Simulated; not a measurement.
# ZnAg: a line through a two-coordinate scan

How does the energy of ZnAg (Pm-3m, No. 221; 2 atoms in the cell) vary with equal normal strain along x and y, at amplitude of mode 4 (169 cm⁻¹) = −0.055 Å?

Computed with an electronic-structure code (DFT LDA, scalar-relativistic, plane waves, PAW, unless a step's input says otherwise).

1 further run of the same task is left out (it didn't finish).

## Step 1: The system as given

Symmetry: Pm-3m, No. 221, cubic system. Conventional cell: a = 3.076 Å, b = 3.076 Å, c = 3.076 Å, α = 90.00°, β = 90.00°, γ = 90.00°. Zn (site symmetry m-3m) has 8 Ag at 2.66 Å as nearest neighbours. Ag (site symmetry m-3m) has 8 Zn at 2.66 Å as nearest neighbours.

As a file:

```cif
data_structure
_symmetry_space_group_name_H-M 'Pm-3m'
_symmetry_Int_Tables_number 221
_cell_length_a 3.0761
_cell_length_b 3.0761
_cell_length_c 3.0761
_cell_angle_alpha 90.000
_cell_angle_beta 90.000
_cell_angle_gamma 90.000
_cell_volume 29.11
loop_
_atom_site_label
_atom_site_type_symbol
_atom_site_symmetry_multiplicity
_atom_site_Wyckoff_symbol
_atom_site_fract_x
_atom_site_fract_y
_atom_site_fract_z
_atom_site_occupancy
Zn1 Zn 1 b 0.50000 0.50000 0.50000 1
Ag1 Ag 1 a 0.00000 0.00000 0.00000 1
```

It is the result of an earlier relaxation at this level (volume 14.55 Å³/atom; gap on the mesh: none (metal)).

## Step 2: What is varied

The energy is mapped over a normal mode and a strain (zone-centre modes of the cell shown) (x along [1 0 0], y along [0 1 0], z along [0 0 1] of the conventional cell).

- amplitude of mode 4 (169 cm⁻¹), largest displacement in the unstrained cell: 7 values from −0.165 to 0.165 Å
- equal normal strain along x and y: 7 values from −4.00 to 4.00 %

Nothing else is relaxed (the pattern is fixed in fractional coordinates). Energies count from the relaxed high-symmetry cell. Points are written as (first, second).

The modes come from a phonon run on the reference cell, made beforehand.

The patterns, per unit of each coordinate (Å):

| atom | x1 | y1 | z1 |
| --- | --- | --- | --- |
| Zn1 | 1.000 | 0.000 | 0.000 |
| Ag2 | -0.606 | 0.000 | 0.000 |

## Step 3: Point (−0.055 Å, −4.00 %)

File input.yaml:

```yaml
crystal:
  lattice:
    - [2.9530577559, 0.0, 0.0]
    - [0.0, 2.9530577559, 0.0]
    - [0.0, 0.0, 3.0761018291]
  atoms:
    - { symbol: Zn, position: [0.4821202278, 0.5, 0.5] }
    - { symbol: Ag, position: [0.0108371096, 0.0, 0.0] }
basis:
  ecutwfc: 520.0
kpoints:
  mp_grid: { grid: [14, 14, 14] }
hamiltonian:
  xc: lda
scf:
  occupations: { method: gaussian, width: 0.15 }
output:
  forces: true
  stress: true
  eigenvalues: true
```

Launch:

```sh
$ dft run input.yaml --threads 1 --pin off --max-ram 2048MiB --backend cpu --events-out ev --progress --plain --runs-dir out
```

What it wrote:

```text
Warning: RAYON_NUM_THREADS=1 ignored (pool sized by the plan → 1); use --threads N
Engine: dft, aarch64-unknown-linux-gnu
Pseudopotentials: kind: paw
Pseudopotential: Zn, paw, valence charge 12, recommended cutoff 420 eV (normal), Zn.paw
Pseudopotential: Ag, paw, valence charge 19, recommended cutoff 420 eV (normal), Ag.paw
Functional definition: SPW92
  exchange = slater_x
  correlation = pw_c
Crystal: 2 atoms, lattice volume = 26.825 Å³
Basis set: ecut = 520 eV, 739 PW (Γ)
Bands: 20, of which v1, the nominal top of the filled ones, is band 16 counted from 1 (15 counted from 0)
Symmetry: 4 space group operations
Space group: Pmm2 (ITA 25), of the structure as read, at distance tolerance 3.0e-5 Å
k-points: 512 of 2744 (time reversal used)
Non-local potential: Zn, projectors of the file, l = 0: 2, l = 1: 2, l = 2: 3, l = 3: 1
Non-local potential: Ag, projectors of the file, l = 0: 3, l = 1: 2, l = 2: 2, l = 3: 1
PAW form: soft (Blöchl's): semilocal exchange-correlation on the pseudo side does not see the compensation charge
PAW frozen core: Zn, regenerated for the run's functional, and the local potential with it (the file was generated under x = pbe(κ = 0.804, μ = 0.2195149727645171), c = pbe(β = 0.06672455060314922))
PAW frozen core: Ag, regenerated for the run's functional, and the local potential with it (the file was generated under x = pbe(κ = 0.804, μ = 0.2195149727645171), c = pbe(β = 0.06672455060314922))
PAW one-centre angular grid: Zn, 590 points (default); XC on 64 Gauss nodes
PAW one-centre angular grid: Ag, 590 points (default); XC on 64 Gauss nodes
Initial density: superposition of atomic densities (neutral atoms: chi_scale 0, normalization atom), corrected by the library's trained network
Initial wavefunctions: pseudopotential atomic-orbital guess
Functional: x = slater, c = lda
SCF iter   1: F=—  HF=-10704.448974 eV  |F-HF|=—  |Δ(HF+E_count)|=         —  Δρ=1.14e-2  dr2=2.84e-2  ethr=1.77e-3  ⟨swp⟩=5.0  Hψ=43373  notcnv=0
preconditioner: auto → none  [metal: Δε(μ)=0.114 eV  Ē_g=14.016 eV  σ=0.150 eV  W_gap=0.38  n_scr=6 (ndim 8)  ℏωp=34.4 eV  f_vac=0.000  D(μ)=0.43/eV (n_scr^D=0)  sad-step TF]
SCF iter   2: F=—  HF=-10704.441573 eV  |F-HF|=—  |Δ(HF+E_count)|=   7.40e-3  Δρ=3.45e-3  dr2=2.26e-3  ethr=9.15e-5  ⟨swp⟩=2.7  Hψ=22409  notcnv=0
SCF iter   3: F=—  HF=-10704.441181 eV  |F-HF|=—  |Δ(HF+E_count)|=   3.91e-4  Δρ=2.61e-3  dr2=8.71e-4  ethr=7.29e-6  ⟨swp⟩=2.0  Hψ=15708  notcnv=0
SCF iter   4: F=—  HF=-10704.440959 eV  |F-HF|=—  |Δ(HF+E_count)|=   2.22e-4  Δρ=7.20e-4  dr2=5.31e-5  ethr=2.81e-6  ⟨swp⟩=2.0  Hψ=15774  notcnv=0
SCF iter   5: F=—  HF=-10704.440949 eV  |F-HF|=—  |Δ(HF+E_count)|=   1.06e-5  Δρ=2.90e-4  dr2=7.09e-6  ethr=1.71e-7  ⟨swp⟩=2.5  Hψ=17449  notcnv=0
SCF iter   6: F=—  HF=-10704.440950 eV  |F-HF|=—  |Δ(HF+E_count)|=   1.07e-6  Δρ=6.03e-5  dr2=3.11e-7  ethr=2.29e-8  ⟨swp⟩=2.8  Hψ=17692  notcnv=0
SCF iter   7: F=-10704.440950 eV  HF=-10704.440950 eV  |F-HF|=6.75e-10  |Δ(HF+E_count)|=   5.02e-8  Δρ=7.03e-6  dr2=4.74e-9  ethr=3.23e-10  ⟨swp⟩=6.6  Hψ=45555  notcnv=0
SCF 1 converged in 7 iterations: F = -10704.440950 eV  dr2 = 4.74e-9
SCF converged after 7 iterations
Free energy (F): -10704.440950 eV
Harris-Foulkes:  -10704.440950 eV  (|F-HF|=6.75e-10)
Internal energy: -10704.436141 eV  (E = F + TS)
E sigma→0 (E₀):  -10704.438545 eV
Entropy (-TS):   -0.004809 eV (-2.405 meV/atom)
Fermi energy:    18.084989 eV
--- Per-component energies (eV) ---
  E_band       = -114.908296
  E_kinetic    = 663.719975
  E_local      = -3420.515170  (includes V_loc(G=0)·N_el)
  E_nonlocal   = 699.297205
  E_hartree    = 1520.415176
  E_xc         = -323.017216
  E_vxc        = -293.026109  (∫ρ·V_xc dr)
  E_paw        = -5522.948302  (= ΣΔE_a)
  E_vpaw       = -805.212011  (= ΣTr[D̂ρ^β])
  E_aug_tail   = 0.000047  (compensation charges beyond the density's cutoff)
  E_ewald      = -4323.669804
  E_core_change = 2.281949  (= ΣΔE_core)
  E_smearing   = -0.004809  (= −TS)
  E_closure    = 0.000000  (closes the sum)
  Σ components = -10704.440950   (vs F -10704.440950, Δ=0.00e0)
--- Forces (eV/Å), atoms counted from 1 ---
  atom   1  Zn     0.51837381     0.00000000     0.00000000
  atom   2  Ag    -0.51840212     0.00000000     0.00000000
  max |Σ_I F_I| component: 2.83e-5 eV/Å
--- Stress (GPa, compression-positive) ---
       13.810064       0.000000       0.000000
        0.000000      14.384378       0.000000
        0.000000       0.000000      13.831921
  P = ⅓ Tr σ = 14.0088 GPa (140.088 kbar)
--- Band table (eV; the first three rows and the last of 512) ---
  k-point 0: bands = ["-74.9319", "-38.4639", "-38.4426", "-38.4398", "7.1938", "9.2759", "9.3079", "10.1963", "10.2114", "10.3022", "11.9485", "12.1229", "13.4237", "13.4356", "13.4774", "22.7746", "24.1065", "24.1534", "29.4336", "30.5725"]
  k-point 1: bands = ["-74.9318", "-38.4660", "-38.4424", "-38.4397", "7.2845", "9.3064", "9.3314", "10.1981", "10.2134", "10.3107", "11.9266", "12.1344", "13.3692", "13.3786", "13.4685", "22.1334", "24.2689", "24.3138", "30.1875", "30.5286"]
  k-point 2: bands = ["-74.9315", "-38.4721", "-38.4420", "-38.4392", "7.5524", "9.3887", "9.4038", "10.2038", "10.2197", "10.3345", "11.8627", "12.1662", "13.2205", "13.2233", "13.4425", "20.7314", "24.7408", "24.7784", "30.4031", "30.8499"]
  k-point 511: bands = ["-74.9212", "-38.5017", "-38.4988", "-38.4940", "9.8672", "9.9033", "9.9062", "10.6784", "10.7337", "10.7896", "10.8755", "10.8870", "13.8176", "13.9937", "20.1915", "22.3081", "22.3872", "22.3880", "23.3048", "23.4156"]
```

Wall time 34 s (1 thread of Arm Neoverse V1, shared host); peak memory 0.61 GiB.

On the map this point reads 112 meV.

## Step 4: The run at (−0.055 Å, −2.67 %)

input.yaml, as its differences from that of step 3:

```diff
@@ -2,4 +2,4 @@
   lattice:
-    - [2.9530577559, 0.0, 0.0]
-    - [0.0, 2.9530577559, 0.0]
+    - [2.9939699103, 0.0, 0.0]
+    - [0.0, 2.9939699103, 0.0]
     - [0.0, 0.0, 3.0761018291]
```

Launch:

```sh
$ dft run input.yaml --threads 1 --pin off --max-ram 2048MiB --backend cpu --events-out ev --progress --plain --runs-dir out
```

What it wrote:

```text
[... 32 lines left out ...]
SCF 1 converged in 7 iterations: F = -10704.494247 eV  dr2 = 6.52e-9
SCF converged after 7 iterations
Free energy (F): -10704.494247 eV
Harris-Foulkes:  -10704.494247 eV  (|F-HF|=2.30e-9)
Internal energy: -10704.489766 eV  (E = F + TS)
E sigma→0 (E₀):  -10704.492007 eV
Entropy (-TS):   -0.004481 eV (-2.241 meV/atom)
Fermi energy:    17.452128 eV
--- Per-component energies (eV) ---
  E_band       = -131.365823
  E_kinetic    = 662.681806
  E_local      = -3482.461512  (includes V_loc(G=0)·N_el)
  E_nonlocal   = 699.474135
  E_hartree    = 1543.427497
  E_xc         = -322.408676
  E_vxc        = -292.247899  (∫ρ·V_xc dr)
  E_paw        = -5523.190972  (= ΣΔE_a)
  E_vpaw       = -805.665144  (= ΣTr[D̂ρ^β])
  E_aug_tail   = 0.000044  (compensation charges beyond the density's cutoff)
  E_ewald      = -4284.294036
  E_core_change = 2.281949  (= ΣΔE_core)
  E_smearing   = -0.004481  (= −TS)
  E_closure    = 0.000000  (closes the sum)
  Σ components = -10704.494247   (vs F -10704.494247, Δ=0.00e0)
--- Forces (eV/Å), atoms counted from 1 ---
  atom   1  Zn     0.46962208     0.00000000    -0.00000000
  atom   2  Ag    -0.46967127     0.00000000     0.00000000
  max |Σ_I F_I| component: 4.92e-5 eV/Å
--- Stress (GPa, compression-positive) ---
        8.598852      -0.000000      -0.000000
       -0.000000       9.109634      -0.000000
       -0.000000      -0.000000       8.648818
  P = ⅓ Tr σ = 8.7858 GPa (87.858 kbar)
--- Band table (eV; the first three rows and the last of 512) ---
  k-point 0: bands = ["-75.4664", "-38.9941", "-38.9803", "-38.9776", "6.8085", "8.8110", "8.8354", "9.6630", "9.6768", "9.7338", "11.4489", "11.5645", "12.8501", "12.8606", "12.8865", "22.3810", "23.2517", "23.2974", "28.8212", "29.6226"]
  k-point 1: bands = ["-75.4663", "-38.9962", "-38.9802", "-38.9774", "6.8988", "8.8398", "8.8582", "9.6637", "9.6777", "9.7420", "11.4292", "11.5789", "12.7965", "12.8046", "12.8780", "21.7205", "23.4123", "23.4562", "29.5894", "29.6161"]
  k-point 2: bands = ["-75.4660", "-39.0022", "-38.9797", "-38.9770", "7.1658", "8.9137", "8.9319", "9.6661", "9.6806", "9.7653", "11.3718", "11.6196", "12.6505", "12.6525", "12.8534", "20.2939", "23.8788", "23.9157", "29.4947", "29.7546"]
  k-point 511: bands = ["-75.4573", "-39.0298", "-39.0270", "-39.0260", "9.3457", "9.3674", "9.3701", "10.1117", "10.1460", "10.3707", "10.4193", "10.4323", "13.2612", "13.3732", "19.4424", "21.6206", "21.6727", "21.7098", "22.6016", "22.7105"]
```

Wall time 35 s (1 thread of Arm Neoverse V1, shared host); peak memory 0.62 GiB.

That is 59 meV from the zero.

## Step 5: Point (−0.055 Å, −1.33 %)

input.yaml, as its differences from that of step 4:

```diff
@@ -2,4 +2,4 @@
   lattice:
-    - [2.9939699103, 0.0, 0.0]
-    - [0.0, 2.9939699103, 0.0]
+    - [3.0351896748, 0.0, 0.0]
+    - [0.0, 3.0351896748, 0.0]
     - [0.0, 0.0, 3.0761018291]
```

Launch:

```sh
$ dft run input.yaml --threads 1 --pin off --max-ram 2048MiB --backend cpu --events-out ev --progress --plain --runs-dir out
```

What it wrote:

```text
[... 32 lines left out ...]
SCF 1 converged in 7 iterations: F = -10704.525304 eV  dr2 = 8.25e-9
SCF converged after 7 iterations
Free energy (F): -10704.525304 eV
Harris-Foulkes:  -10704.525304 eV  (|F-HF|=4.23e-9)
Internal energy: -10704.521273 eV  (E = F + TS)
E sigma→0 (E₀):  -10704.523289 eV
Entropy (-TS):   -0.004031 eV (-2.016 meV/atom)
Fermi energy:    16.841639 eV
--- Per-component energies (eV) ---
  E_band       = -147.288826
  E_kinetic    = 661.716077
  E_local      = -3543.885460  (includes V_loc(G=0)·N_el)
  E_nonlocal   = 699.673968
  E_hartree    = 1566.418279
  E_xc         = -321.821126
  E_vxc        = -291.495878  (∫ρ·V_xc dr)
  E_paw        = -5523.445506  (= ΣΔE_a)
  E_vpaw       = -806.132508  (= ΣTr[D̂ρ^β])
  E_aug_tail   = 0.000048  (compensation charges beyond the density's cutoff)
  E_ewald      = -4245.459502
  E_core_change = 2.281949  (= ΣΔE_core)
  E_smearing   = -0.004031  (= −TS)
  E_closure    = -0.000000  (closes the sum)
  Σ components = -10704.525304   (vs F -10704.525304, Δ=0.00e0)
--- Forces (eV/Å), atoms counted from 1 ---
  atom   1  Zn     0.42277086     0.00000000    -0.00000000
  atom   2  Ag    -0.42281154     0.00000000     0.00000000
  max |Σ_I F_I| component: 4.07e-5 eV/Å
--- Stress (GPa, compression-positive) ---
        4.059814      -0.000000      -0.000000
       -0.000000       4.512738      -0.000000
       -0.000000      -0.000000       4.203379
  P = ⅓ Tr σ = 4.2586 GPa (42.586 kbar)
--- Band table (eV; the first three rows and the last of 512) ---
  k-point 0: bands = ["-75.9823", "-39.5059", "-39.4992", "-39.4965", "6.4377", "8.3550", "8.3738", "9.1446", "9.1572", "9.1838", "10.9643", "11.0263", "12.2985", "12.3077", "12.3170", "22.0026", "22.4274", "22.4720", "28.1777", "28.6458"]
  k-point 1: bands = ["-75.9822", "-39.5080", "-39.4990", "-39.4963", "6.5277", "8.3818", "8.3962", "9.1442", "9.1570", "9.1918", "10.9470", "11.0434", "12.2458", "12.2527", "12.3090", "21.3224", "22.5862", "22.6292", "28.5811", "28.7061"]
  k-point 2: bands = ["-75.9818", "-39.5140", "-39.4986", "-39.4959", "6.7937", "8.4478", "8.4708", "9.1435", "9.1567", "9.2145", "10.8959", "11.0926", "12.1023", "12.1036", "12.2857", "19.8718", "23.0473", "23.0834", "28.5984", "28.6731"]
  k-point 511: bands = ["-75.9745", "-39.5405", "-39.5392", "-39.5377", "8.8384", "8.8471", "8.8497", "9.5610", "9.5770", "9.9636", "9.9791", "9.9926", "12.7232", "12.7769", "18.7199", "20.9578", "20.9830", "21.0585", "21.9222", "22.0293"]
```

It took 35 s on 1 thread of Arm Neoverse V1, shared host; peak memory 0.63 GiB.

Energy on the map's scale: 28 meV.

## Step 6: The run at (−0.055 Å, 0.00 %)

input.yaml, as its differences from that of step 5:

```diff
@@ -2,4 +2,4 @@
   lattice:
-    - [3.0351896748, 0.0, 0.0]
-    - [0.0, 3.0351896748, 0.0]
+    - [3.0761018291, 0.0, 0.0]
+    - [0.0, 3.0761018291, 0.0]
     - [0.0, 0.0, 3.0761018291]
```

Launch:

```sh
$ dft run input.yaml --threads 1 --pin off --max-ram 2048MiB --backend cpu --events-out ev --progress --plain --runs-dir out
```

What it wrote:

```text
[... 32 lines left out ...]
SCF 1 converged in 7 iterations: F = -10704.536177 eV  dr2 = 1.35e-8
SCF converged after 7 iterations
Free energy (F): -10704.536177 eV
Harris-Foulkes:  -10704.536177 eV  (|F-HF|=9.58e-9)
Internal energy: -10704.532305 eV  (E = F + TS)
E sigma→0 (E₀):  -10704.534241 eV
Entropy (-TS):   -0.003872 eV (-1.936 meV/atom)
Fermi energy:    16.259716 eV
--- Per-component energies (eV) ---
  E_band       = -162.477425
  E_kinetic    = 660.833591
  E_local      = -3603.892590  (includes V_loc(G=0)·N_el)
  E_nonlocal   = 699.884896
  E_hartree    = 1589.038181
  E_xc         = -321.264290
  E_vxc        = -290.782399  (∫ρ·V_xc dr)
  E_paw        = -5523.700846  (= ΣΔE_a)
  E_vpaw       = -806.596003  (= ΣTr[D̂ρ^β])
  E_aug_tail   = 0.000043  (compensation charges beyond the density's cutoff)
  E_ewald      = -4207.713239
  E_core_change = 2.281949  (= ΣΔE_core)
  E_smearing   = -0.003872  (= −TS)
  E_closure    = 0.000000  (closes the sum)
  Σ components = -10704.536177   (vs F -10704.536177, Δ=0.00e0)
--- Forces (eV/Å), atoms counted from 1 ---
  atom   1  Zn     0.37857317     0.00000000     0.00000000
  atom   2  Ag    -0.37858867     0.00000000     0.00000000
  max |Σ_I F_I| component: 1.55e-5 eV/Å
--- Stress (GPa, compression-positive) ---
        0.136141      -0.000000       0.000000
       -0.000000       0.546200       0.000000
        0.000000       0.000000       0.546200
  P = ⅓ Tr σ = 0.4095 GPa (4.095 kbar)
--- Band table (eV; the first three rows and the last of 288) ---
  k-point 0: bands = ["-76.4734", "-39.9931", "-39.9931", "-39.9904", "6.0859", "7.9142", "7.9293", "8.6479", "8.6593", "8.6593", "10.4982", "10.5180", "11.7756", "11.7756", "11.7836", "21.6441", "21.6441", "21.6876", "27.3323", "27.8459"]
  k-point 1: bands = ["-76.4733", "-39.9952", "-39.9929", "-39.9903", "6.1757", "7.9388", "7.9516", "8.6465", "8.6581", "8.6671", "10.4858", "10.5350", "11.7236", "11.7294", "11.7681", "20.9439", "21.8011", "21.8433", "27.4997", "27.8374"]
  k-point 2: bands = ["-76.4730", "-40.0010", "-39.9925", "-39.9898", "6.4408", "7.9986", "8.0256", "8.6430", "8.6550", "8.6891", "10.4412", "10.5920", "11.5824", "11.5831", "11.7461", "19.4703", "22.2569", "22.2924", "27.5832", "27.7853"]
  k-point 287: bands = ["-76.4667", "-40.0275", "-40.0275", "-40.0248", "8.3494", "8.3518", "8.3518", "9.0340", "9.0341", "9.5597", "9.5734", "9.5734", "12.2097", "12.2121", "18.0333", "20.3269", "20.3269", "20.4417", "21.2755", "21.3808"]
```

Wall time 20 s (1 thread of Arm Neoverse V1, shared host); peak memory 0.49 GiB.

That is 17 meV from the zero.

## Step 7: Grid point (−0.055 Å, 1.33 %)

input.yaml, as its differences from that of step 6:

```diff
@@ -2,4 +2,4 @@
   lattice:
-    - [3.0761018291, 0.0, 0.0]
-    - [0.0, 3.0761018291, 0.0]
+    - [3.1170139834, 0.0, 0.0]
+    - [0.0, 3.1170139834, 0.0]
     - [0.0, 0.0, 3.0761018291]
```

Launch:

```sh
$ dft run input.yaml --threads 1 --pin off --max-ram 2048MiB --backend cpu --events-out ev --progress --plain --runs-dir out
```

What it wrote:

```text
[... 32 lines left out ...]
SCF 1 converged in 7 iterations: F = -10704.529341 eV  dr2 = 2.68e-8
SCF converged after 7 iterations
Free energy (F): -10704.529341 eV
Harris-Foulkes:  -10704.529341 eV  (|F-HF|=2.41e-8)
Internal energy: -10704.524763 eV  (E = F + TS)
E sigma→0 (E₀):  -10704.527052 eV
Entropy (-TS):   -0.004578 eV (-2.289 meV/atom)
Fermi energy:    15.696967 eV
--- Per-component energies (eV) ---
  E_band       = -177.083154
  E_kinetic    = 660.025175
  E_local      = -3662.973396  (includes V_loc(G=0)·N_el)
  E_nonlocal   = 700.101479
  E_hartree    = 1611.459343
  E_xc         = -320.734692
  E_vxc        = -290.102909  (∫ρ·V_xc dr)
  E_paw        = -5523.953281  (= ΣΔE_a)
  E_vpaw       = -807.050994  (= ΣTr[D̂ρ^β])
  E_aug_tail   = 0.000067  (compensation charges beyond the density's cutoff)
  E_ewald      = -4170.731408
  E_core_change = 2.281949  (= ΣΔE_core)
  E_smearing   = -0.004578  (= −TS)
  E_closure    = -0.000000  (closes the sum)
  Σ components = -10704.529341   (vs F -10704.529341, Δ=0.00e0)
--- Forces (eV/Å), atoms counted from 1 ---
  atom   1  Zn     0.33676215     0.00000000     0.00000000
  atom   2  Ag    -0.33678162     0.00000000     0.00000000
  max |Σ_I F_I| component: 1.95e-5 eV/Å
--- Stress (GPa, compression-positive) ---
       -3.232999       0.000000       0.000000
        0.000000      -2.856748       0.000000
        0.000000       0.000000      -2.506259
  P = ⅓ Tr σ = -2.8653 GPa (-28.653 kbar)
--- Band table (eV; the first three rows and the last of 512) ---
  k-point 0: bands = ["-76.9449", "-40.4670", "-40.4644", "-40.4610", "5.7495", "7.4849", "7.4978", "8.1551", "8.1681", "8.1784", "10.0210", "10.0596", "11.2567", "11.2754", "11.2823", "20.8938", "20.9362", "21.3015", "26.3362", "27.0189"]
  k-point 1: bands = ["-76.9448", "-40.4668", "-40.4643", "-40.4631", "5.8390", "7.5076", "7.5198", "8.1626", "8.1658", "8.1763", "10.0371", "10.0527", "11.2242", "11.2288", "11.2500", "20.5808", "21.0490", "21.0908", "26.4542", "27.0077"]
  k-point 2: bands = ["-76.9445", "-40.4689", "-40.4664", "-40.4638", "6.1034", "7.5625", "7.5920", "8.1598", "8.1706", "8.1839", "10.0035", "10.1124", "11.0850", "11.0852", "11.2292", "19.0853", "21.4997", "21.5344", "26.5575", "26.9734"]
  k-point 511: bands = ["-76.9391", "-40.4964", "-40.4956", "-40.4930", "7.8694", "7.8717", "7.8818", "8.5121", "8.5261", "9.1563", "9.1701", "9.1965", "11.6712", "11.7172", "17.3756", "19.6975", "19.7201", "19.8529", "20.6463", "20.6549"]
```

Run time: 36 s. Hardware: 1 thread of Arm Neoverse V1, shared host; peak memory 0.64 GiB.

That is 24 meV from the zero.

## Step 8: A run with other settings

input.yaml, as its differences from that of step 7:

```diff
@@ -16,5 +16,6 @@
   occupations: { method: gaussian, width: 0.15 }
+  max_iter: 2.5
 output:
   forces: true
+  eigenvalues: true
   stress: true
-  eigenvalues: true
```

Launch:

```sh
$ dft run input.yaml --threads 1 --pin off --max-ram 2048MiB --backend cpu --events-out ev --progress --plain --runs-dir out
```

What it wrote:

```text
Error: YAML parse error: error: line 17 column 13: invalid u64
  --> <input>:17:13
   |
15 | scf:
16 |   occupations: { method: gaussian, width: 0.15 }
17 |   max_iter: 2.5
   |             ^ invalid u64
18 | output:
19 |   forces: true
   |
```

Wall time 0.02 s (1 thread of Arm Neoverse V1, shared host); peak memory 0.021 GiB.

## Step 9: Reading the log

The program refused the input before any cycle. It says: «line 17 column 13: invalid u64»

In the input, scf.max_iter is 2.5. 

Fix: delete scf.max_iter (the default then holds).

[end of part 1 of 2]
